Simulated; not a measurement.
# YbMg2Bi2 (P-3m1): response to moved atoms and strain, part 2 of 2

How does YbMg2Bi2 (P-3m1) push back when it is distorted? Each run changes the relaxed cell in one way.

DFT PBE, scalar-relativistic, plane waves, PAW. Earlier steps stand in the parts before.

### 5 Strain e5 = -0.01, atoms carried along

input.yaml

```yaml
crystal:
  lattice:
    - [4.7938625075, 0.0, -0.0239693125]
    - [-2.3969312537, 4.1516067137, 0.0119846563]
    - [-0.0382231531, 0.0, 7.6446306212]
  atoms:
    - { symbol: Yb, position: [0.0, 0.0, 0.0] }
    - { symbol: Mg, position: [0.6666666667, 0.3333333333, 0.6305613224] }
    - { symbol: Mg, position: [0.3333333333, 0.6666666667, 0.3694386776] }
    - { symbol: Bi, position: [0.6666666667, 0.3333333333, 0.2372162239] }
    - { symbol: Bi, position: [0.3333333333, 0.6666666667, 0.7627837761] }
basis:
  ecutwfc: 420
  ecutrho_ratio: 4
kpoints:
  mp_grid: { grid: [8, 8, 4] }
hamiltonian:
  xc: pbe
scf:
  occupations: { method: gaussian, width: 0.05 }
output:
  forces: true
  stress: true
  eigenvalues: true
```

The run is started by

```
> dft run input.yaml --threads 4 --pin off --max-ram 7168MiB --backend cpu --events-out ev --progress --plain --runs-dir out
```

Output, shortened:

```text
Warning: RAYON_NUM_THREADS=4 ignored (pool sized by the plan → 4); use --threads N
[...]
Pseudopotentials: kind: paw
Pseudopotential: Yb, paw, valence charge 24, recommended cutoff 420 eV (normal), Yb.paw
Pseudopotential: Mg, paw, valence charge 10, recommended cutoff 420 eV (normal), Mg.paw
Pseudopotential: Bi, paw, valence charge 15, recommended cutoff 420 eV (normal), Bi.paw
Functional definition: PBE
[...]
Crystal: 5 atoms, lattice volume = 152.141 Å³
Basis set: ecut = 420 eV, 2933 PW (Γ), exchange–correlation on 72×72×108 points (8 copies of the dense FFT grid, shifted against one another)
Bands: 45, of which v1, the nominal top of the filled ones, is band 37 counted from 1 (36 counted from 0)
Symmetry: 2 space group operations
Space group: P-1 (ITA 2), of the structure as read, at distance tolerance 5.3e-5 Å
k-points: 132 of 256
[...]
SCF iter   1: F=—  HF=-42438.239777 eV  |F-HF|=—  |Δ(HF+E_count)|=         —  Δρ=8.65e-3  dr2=1.30e-1  ethr=1.77e-3  ⟨swp⟩=8.2  Hψ=27544  notcnv=0  defer=7
[...]
SCF iter  12: F=-42438.209914 eV  HF=-42438.209914 eV  |F-HF|=2.71e-9  |Δ(HF+E_count)|=   3.54e-8  Δρ=1.23e-6  dr2=3.16e-9  ethr=6.81e-11  ⟨swp⟩=5.3  Hψ=24094  notcnv=0
[...]
SCF converged after 12 iterations
Free energy (F): -42438.209914 eV
[...]
E sigma→0 (E₀):  -42438.209390 eV
Entropy (-TS):   -0.001049 eV (-0.210 meV/atom)
Fermi energy:    9.065658 eV
[...]
--- Forces (eV/Å), atoms counted from 1 ---
  atom   1  Yb     0.00000000     0.00000000     0.00000000
  atom   2  Mg    -0.01608295    -0.00036206    -0.00292162
  atom   3  Mg     0.01608295     0.00036206     0.00292162
  atom   4  Bi    -0.01048848    -0.00007819    -0.00023836
  atom   5  Bi     0.01048848     0.00007819     0.00023836
[...]
--- Stress (GPa, compression-positive) ---
        0.005112       0.074819       0.259309
        0.074819       0.001009       0.001272
        0.259309       0.001272      -0.009323
  P = ⅓ Tr σ = -0.0011 GPa (-0.011 kbar)
--- Band table (eV; the first three rows and the last of 132) ---
[...]
```

It took 22 s on 4 threads of Arm Neoverse V2, shared host; peak memory 0.92 GiB.

Result: volume 30.428 Å³/atom, pressure 0.00 GPa, metallic.

### 6 All atoms moved at random (σ = 0.1 Å), cell strained at random (1 %)

input.yaml

```yaml
crystal:
  lattice:
    - [4.7187337949, -0.0939233057, 0.000385148]
    - [-2.4407068661, 4.1773864397, 0.0114104563]
    - [0.0006141841, 0.0213654343, 7.6625317038]
  atoms:
    - { symbol: Yb, position: [0.0184507817, 0.0187626048, 0.0099545775] }
    - { symbol: Mg, position: [0.6593183276, 0.3473440543, 0.6273351457] }
    - { symbol: Mg, position: [0.3194271001, 0.6632822956, 0.3827909656] }
    - { symbol: Bi, position: [0.6635214402, 0.3059217058, 0.2193425301] }
    - { symbol: Bi, position: [0.3392823503, 0.6646893396, 0.7605767812] }
basis:
  ecutwfc: 420
  ecutrho_ratio: 4
kpoints:
  mp_grid: { grid: [8, 8, 4] }
hamiltonian:
  xc: pbe
scf:
  occupations: { method: gaussian, width: 0.05 }
output:
  forces: true
  stress: true
  eigenvalues: true
```

The run is started by

```
> dft run input.yaml --threads 4 --pin off --max-ram 7168MiB --backend cpu --events-out ev --progress --plain --runs-dir out
```

Output, shortened:

```text
Warning: RAYON_NUM_THREADS=4 ignored (pool sized by the plan → 4); use --threads N
[...]
Pseudopotentials: kind: paw
Pseudopotential: Yb, paw, valence charge 24, recommended cutoff 420 eV (normal), Yb.paw
Pseudopotential: Mg, paw, valence charge 10, recommended cutoff 420 eV (normal), Mg.paw
Pseudopotential: Bi, paw, valence charge 15, recommended cutoff 420 eV (normal), Bi.paw
Functional definition: PBE
[...]
Crystal: 5 atoms, lattice volume = 149.286 Å³
Basis set: ecut = 420 eV, 2881 PW (Γ), exchange–correlation on 64×72×108 points (8 copies of the dense FFT grid, shifted against one another)
Bands: 45, of which v1, the nominal top of the filled ones, is band 37 counted from 1 (36 counted from 0)
Symmetry: 1 space group operations
Space group: P1 (ITA 1), of the structure as read, at distance tolerance 5.3e-5 Å
k-points: 132 of 256 (time reversal used)
[...]
SCF iter   1: F=—  HF=-42438.052533 eV  |F-HF|=—  |Δ(HF+E_count)|=         —  Δρ=9.05e-3  dr2=1.39e-1  ethr=1.77e-3  ⟨swp⟩=8.2  Hψ=27102  notcnv=0  defer=9
[...]
SCF iter  14: F=-42438.022441 eV  HF=-42438.022441 eV  |F-HF|=4.25e-8  |Δ(HF+E_count)|=   2.64e-8  Δρ=4.59e-6  dr2=2.88e-8  ethr=1.35e-10  ⟨swp⟩=13.2  Hψ=36867  notcnv=0
[...]
SCF converged after 14 iterations
Free energy (F): -42438.022441 eV
[...]
E sigma→0 (E₀):  -42438.022088 eV
Entropy (-TS):   -0.000707 eV (-0.141 meV/atom)
Fermi energy:    9.342810 eV
[...]
--- Forces (eV/Å), atoms counted from 1 ---
  atom   1  Yb    -0.09811628    -0.39350592    -0.39260258
  atom   2  Mg     0.20826412    -0.28122507    -0.09714976
  atom   3  Mg     0.25130684    -0.11798430    -0.41338252
  atom   4  Bi    -0.14629855     0.53389807     0.72837753
  atom   5  Bi    -0.21515948     0.25883810     0.17476655
[...]
--- Stress (GPa, compression-positive) ---
        2.016114       0.782195       0.205896
        0.782195       0.638337       0.167526
        0.205896       0.167526       0.555913
  P = ⅓ Tr σ = 1.0701 GPa (10.701 kbar)
--- Band table (eV; the first three rows and the last of 132) ---
[...]
```

It took 37 s on 4 threads of Arm Neoverse V2, shared host; peak memory 0.88 GiB.

In short: volume 29.857 Å³/atom, pressure 1.07 GPa, a metal on this mesh.

Forces on the atoms, as numbers:

```tsv
atom	x (eV/Å)	y (eV/Å)	z (eV/Å)
Yb1	-0.098	-0.394	-0.393
Mg2	0.208	-0.281	-0.097
Mg3	0.251	-0.118	-0.413
Bi4	-0.146	0.534	0.728
Bi5	-0.215	0.259	0.175
```

### 7 All atoms moved at random (σ = 0.03 Å), cell strained at random (1 %)

input.yaml

```yaml
crystal:
  lattice:
    - [4.7873473178, -0.0276348149, 0.0495071805]
    - [-2.4176061106, 4.1517538074, -0.0549832458]
    - [0.0789476352, -0.0556638829, 7.6983218719]
  atoms:
    - { symbol: Yb, position: [-0.0048237393, -0.0050748175, 0.0009447844] }
    - { symbol: Mg, position: [0.664379554, 0.3329230566, 0.6225609379] }
    - { symbol: Mg, position: [0.3356615961, 0.6581809922, 0.3698109565] }
    - { symbol: Bi, position: [0.6567623797, 0.3353335874, 0.240652488] }
    - { symbol: Bi, position: [0.3480202095, 0.6786371812, 0.7660308333] }
basis:
  ecutwfc: 420
  ecutrho_ratio: 4
kpoints:
  mp_grid: { grid: [8, 8, 4] }
hamiltonian:
  xc: pbe
scf:
  occupations: { method: gaussian, width: 0.05 }
output:
  forces: true
  stress: true
  eigenvalues: true
```

The run is started by

```
> dft run input.yaml --threads 4 --pin off --max-ram 7168MiB --backend cpu --events-out ev --progress --plain --runs-dir out
```

Output, shortened:

```text
Warning: RAYON_NUM_THREADS=4 ignored (pool sized by the plan → 4); use --threads N
[...]
Pseudopotentials: kind: paw
Pseudopotential: Yb, paw, valence charge 24, recommended cutoff 420 eV (normal), Yb.paw
Pseudopotential: Mg, paw, valence charge 10, recommended cutoff 420 eV (normal), Mg.paw
Pseudopotential: Bi, paw, valence charge 15, recommended cutoff 420 eV (normal), Bi.paw
Functional definition: PBE
[...]
Crystal: 5 atoms, lattice volume = 152.473 Å³
Basis set: ecut = 420 eV, 2933 PW (Γ), exchange–correlation on 72×72×108 points (8 copies of the dense FFT grid, shifted against one another)
Bands: 45, of which v1, the nominal top of the filled ones, is band 37 counted from 1 (36 counted from 0)
Symmetry: 1 space group operations
Space group: P1 (ITA 1), of the structure as read, at distance tolerance 5.3e-5 Å
k-points: 132 of 256 (time reversal used)
[...]
SCF iter   1: F=—  HF=-42438.194717 eV  |F-HF|=—  |Δ(HF+E_count)|=         —  Δρ=8.74e-3  dr2=1.35e-1  ethr=1.77e-3  ⟨swp⟩=8.2  Hψ=26828  notcnv=0  defer=9
[...]
SCF iter  13: F=-42438.163269 eV  HF=-42438.163269 eV  |F-HF|=5.74e-8  |Δ(HF+E_count)|=   1.58e-7  Δρ=5.33e-6  dr2=7.27e-8  ethr=1.35e-10  ⟨swp⟩=12.3  Hψ=41010  notcnv=0
[...]
SCF converged after 13 iterations
Free energy (F): -42438.163269 eV
[...]
E sigma→0 (E₀):  -42438.162890 eV
Entropy (-TS):   -0.000758 eV (-0.152 meV/atom)
Fermi energy:    9.062633 eV
[...]
--- Forces (eV/Å), atoms counted from 1 ---
  atom   1  Yb     0.02740234     0.09675622    -0.03140329
  atom   2  Mg     0.11775564     0.08798914     0.25908426
  atom   3  Mg    -0.28497973     0.18454545     0.11142781
  atom   4  Bi     0.34762659    -0.17768271    -0.18155124
  atom   5  Bi    -0.20778153    -0.19174723    -0.15762775
[...]
--- Stress (GPa, compression-positive) ---
        0.258877      -0.195456      -0.616063
       -0.195456      -0.019688       0.398326
       -0.616062       0.398326      -0.087478
  P = ⅓ Tr σ = 0.0506 GPa (0.506 kbar)
--- Band table (eV; the first three rows and the last of 132) ---
[...]
```

Wall time 38 s (4 threads of Arm Neoverse V2, shared host); peak memory 0.89 GiB.

Read off: volume 30.495 Å³/atom, pressure 0.05 GPa, a metal on this mesh.

Forces on the atoms, as numbers:

```tsv
atom	x (eV/Å)	y (eV/Å)	z (eV/Å)
Yb1	0.027	0.097	-0.031
Mg2	0.118	0.088	0.259
Mg3	-0.285	0.185	0.111
Bi4	0.348	-0.178	-0.182
Bi5	-0.208	-0.192	-0.158
```

### 8 The distortions side by side

The summary covers parts 1 to 2.

| change | change of free energy (meV/atom) | largest force (eV/Å) | largest change of stress (GPa) |
| --- | --- | --- | --- |
| atom 4 (Bi) moved 0.12 Å along x | 6.04 | 0.507 | 0.24 |
| atom 4 (Bi) moved 0.2 Å along y | 15.86 | 0.777 | 0.57 |
| strain e1 = +0.03, atoms carried along | 5.75 | 0.083 | 1.94 |
| strain e5 = -0.01, atoms carried along | 0.24 | 0.016 | 0.26 |
| all atoms moved at random (σ = 0.1 Å), cell strained at random (1 %) | 37.74 | 0.915 | 2.02 |
| all atoms moved at random (σ = 0.03 Å), cell strained at random (1 %) | 9.57 | 0.431 | 0.62 |

Moving atom 4 by 0.12 Å meets a restoring force of 0.506 eV/Å along the move, a force constant of about 4.2 eV/Å². Moving atom 4 by 0.20 Å meets a restoring force of 0.777 eV/Å along the move, a force constant of about 3.9 eV/Å². The strain e1 = +0.03 changes that stress component by -1.94 GPa (compression positive), a ratio of 65 GPa; that is a secant over a finite strain with the atoms carried along, not the elastic constant. The strain e5 = -0.01 changes that stress component by +0.26 GPa (compression positive), a ratio of 26 GPa; that is a secant over a finite strain with the atoms carried along, not the elastic constant. No change lowers the energy by more than 0.5 meV/atom; other distortions weren't tried. Spin–orbit coupling is left out, though the cell holds Bi; in elements this heavy it can shift levels and gaps by tenths of an eV. Spin polarisation wasn't allowed in this run. No U acts on the 4f shell, so its levels can lie too near the Fermi level.
